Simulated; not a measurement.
# AsH+ (quartet): trial inputs and their diagnosis at distance As1–H2 = 1.455 Å

2 inputs are run for AsH+ (quartet) as typed; the log has to tell whether the result can be used and what must change.

The runs use an electronic-structure code, Gaussian basis; the settings change from run to run.

26 further runs of the same task are left out: 1 for a mislabelled method, 21 that didn't finish, 4 set aside as unsound or not needed.

### 1 The system

The geometry derives from a PBE0/def2-TZVP stationary point (not a proven minimum). One bond is set to the value named and the two fragments are kept rigid. No spin-orbit coupling is included. The filled d shell of As may be among the frozen orbitals whatever the setting's name suggests; the logs give the count.

2 atoms, charge 1, spin multiplicity 4.

Atoms are counted from 1 here; the program's logs count them from 0.

Bond lengths: As1–H2 1.455 Å.

Coordinates:

```
atom   x (Å)   y (Å)   z (Å)
 As1  0.0000  0.0000  0.0000
  H2  0.0000  0.0000  1.4550
```

### 2 Attempt 1

in.yaml

```yaml
crystal:
  periodic: [false, false, false]
  atoms:
    - {symbol: As, position_ang: [0.000000, 0.000000, 0.000000]}
    - {symbol: H, position_ang: [0.000000, 0.000000, 1.455000]}
basis:
  gaussian: {orbitals: aug-cc-pVTZ}
total_charge: 1
magnetization: {spin_polarized: false, initial_magnetization: 3}
correlation: {method: ccsdtq, electrons: all, diis_vectors: 1}
```

Launch:

```
$ dft run in.yaml --threads 1 --pin off --events-out ev --progress --plain --max-ram 2393MiB
```

The program printed:

```text
Functional definition: HF
  name "HF"
  cite "Fock, Z. Phys. 61, 126 (1930) doi:10.1007/BF01340294"
  parent pbe
  exchange = exact_x
  correlation = 0
856 factors; integrals over basis functions are off by at most 2.2e-7 eV
mean field evaluation 1: about -60801.1155 eV, gradient 8.3e0 eV
mean field evaluation 2: about -60801.1187 eV, gradient 8.3e0 eV
mean field evaluation 4: about -60801.5727 eV, gradient 1.0e0 eV
mean field evaluation 8: about -60801.6066 eV, gradient 2.2e-1 eV
mean field evaluation 16: about -60801.5216 eV, gradient 2.6e0 eV
mean field -60801.60832907 eV, -2234.4178932831 hartree, gradient 1.1e-6 eV, S^2 3.750000; 0 other end points of the search recorded, 0 dependent functions left out
mean field evaluation 32: about -60801.6857 eV, gradient 1.4e-4 eV
reference -60801.60832907 eV, -2234.4178932831 hartree; 18, 15 occupied and 64, 67 virtual orbitals, 856 factors
Error: with its amplitudes the run needs 827.05 GiB of memory by its plan, which may be too low or too high, and 2.33 GiB are given
refused for memory
```

It took 2.1 s on 1 thread of Intel Xeon 6975P-C, shared host.

**Diagnosis.** The run was refused for memory. The method is too large for the memory allowed. To mend it, freeze cores, shrink the basis or take a lower level.

### 3 Attempt 2

in.yaml

```yaml
crystal:
  periodic: [false, false, false]
  atoms:
    - {symbol: As, position_ang: [0.050000, 0.300000, 1.455000]}
    - {symbol: H, position_ang: [0.000000, 0.000000, 1.455000]}
basis:
  gaussian: {orbitals: cc-pVTZ}
total_charge: 1
magnetization: {spin_polarized: true, initial_magnetization: 3}
correlation: {method: bccd, electrons: valence}
accuracy: high
scf: {omitted_lower_state_checks: [cluster_reference]}
output: {forces: true}
```

Launched as before.

The program printed, cut to the lines that bear on the results:

```text
Functional definition: HF
  name "HF"
  cite "Fock, Z. Phys. 61, 126 (1930) doi:10.1007/BF01340294"
  parent pbe
[...]
616 factors; integrals over basis functions are off by at most 4.6e-9 eV
[...]
mean field -60520.47433553 eV, -2224.0864095797 hartree, gradient 7.1e-8 eV, S^2 3.751079; 0 other end points of the search recorded, 0 dependent functions left out
9 core orbitals not correlated: weight in the atoms' cores, before any rotation towards them, 0.975 or more for the frozen orbitals, at most 0.034 for the correlated occupied ones
reference -60520.47433553 eV, -2224.0864095797 hartree; 9, 6 occupied and 39, 42 virtual orbitals, 616 factors
second order -4.64269476 eV of doubles, -0.00000000 eV of singles
cycle   1  -4.79036724 eV  change   -1.5e-1 eV  update   4.0e-2
[...]
cycle  17  -4.91320690 eV  change    1.1e-9 eV  update  4.7e-10
[...]
Total energy: -60525.38754242 eV, -2224.2669666029 hartree
Atom 0 at     0.050000     0.300000     1.455000 Å, force   359.604667  2157.628000    -0.000000 eV/Å
Atom 1 at     0.000000     0.000000     1.455000 Å, force  -359.604667 -2157.628000     0.000000 eV/Å
Dipole moment:     0.006426     0.038554    -0.000000 e Å
Checks for a lower state left out: cluster_reference
```

Run time: 11 s. Hardware: 1 thread of Intel Xeon 6975P-C, shared host; peak memory 0.36 GiB.

What is wrong: The run converged, which proves nothing about the input. One atom lies on top of another. The shortest distance is 0.30 Å, against 1.46 Å in the geometry of step 1. Its energy belongs to another geometry. Cure: restore its position.

### 4 How the runs ended

```
attempt                       level          ended                                           cause   time
      1  CCSDTQ on ROHF/aug-cc-pVTZ  out of memory  the method is too large for the memory allowed  2.1 s
      2         BCCD on UHF/cc-pVTZ      converged                 one atom lies on top of another   11 s
```

1 out of memory, 1 converged. The input that converges on a wrong geometry or spin is the dangerous one: no error points at it, so geometry and ⟨S²⟩ have to be checked.
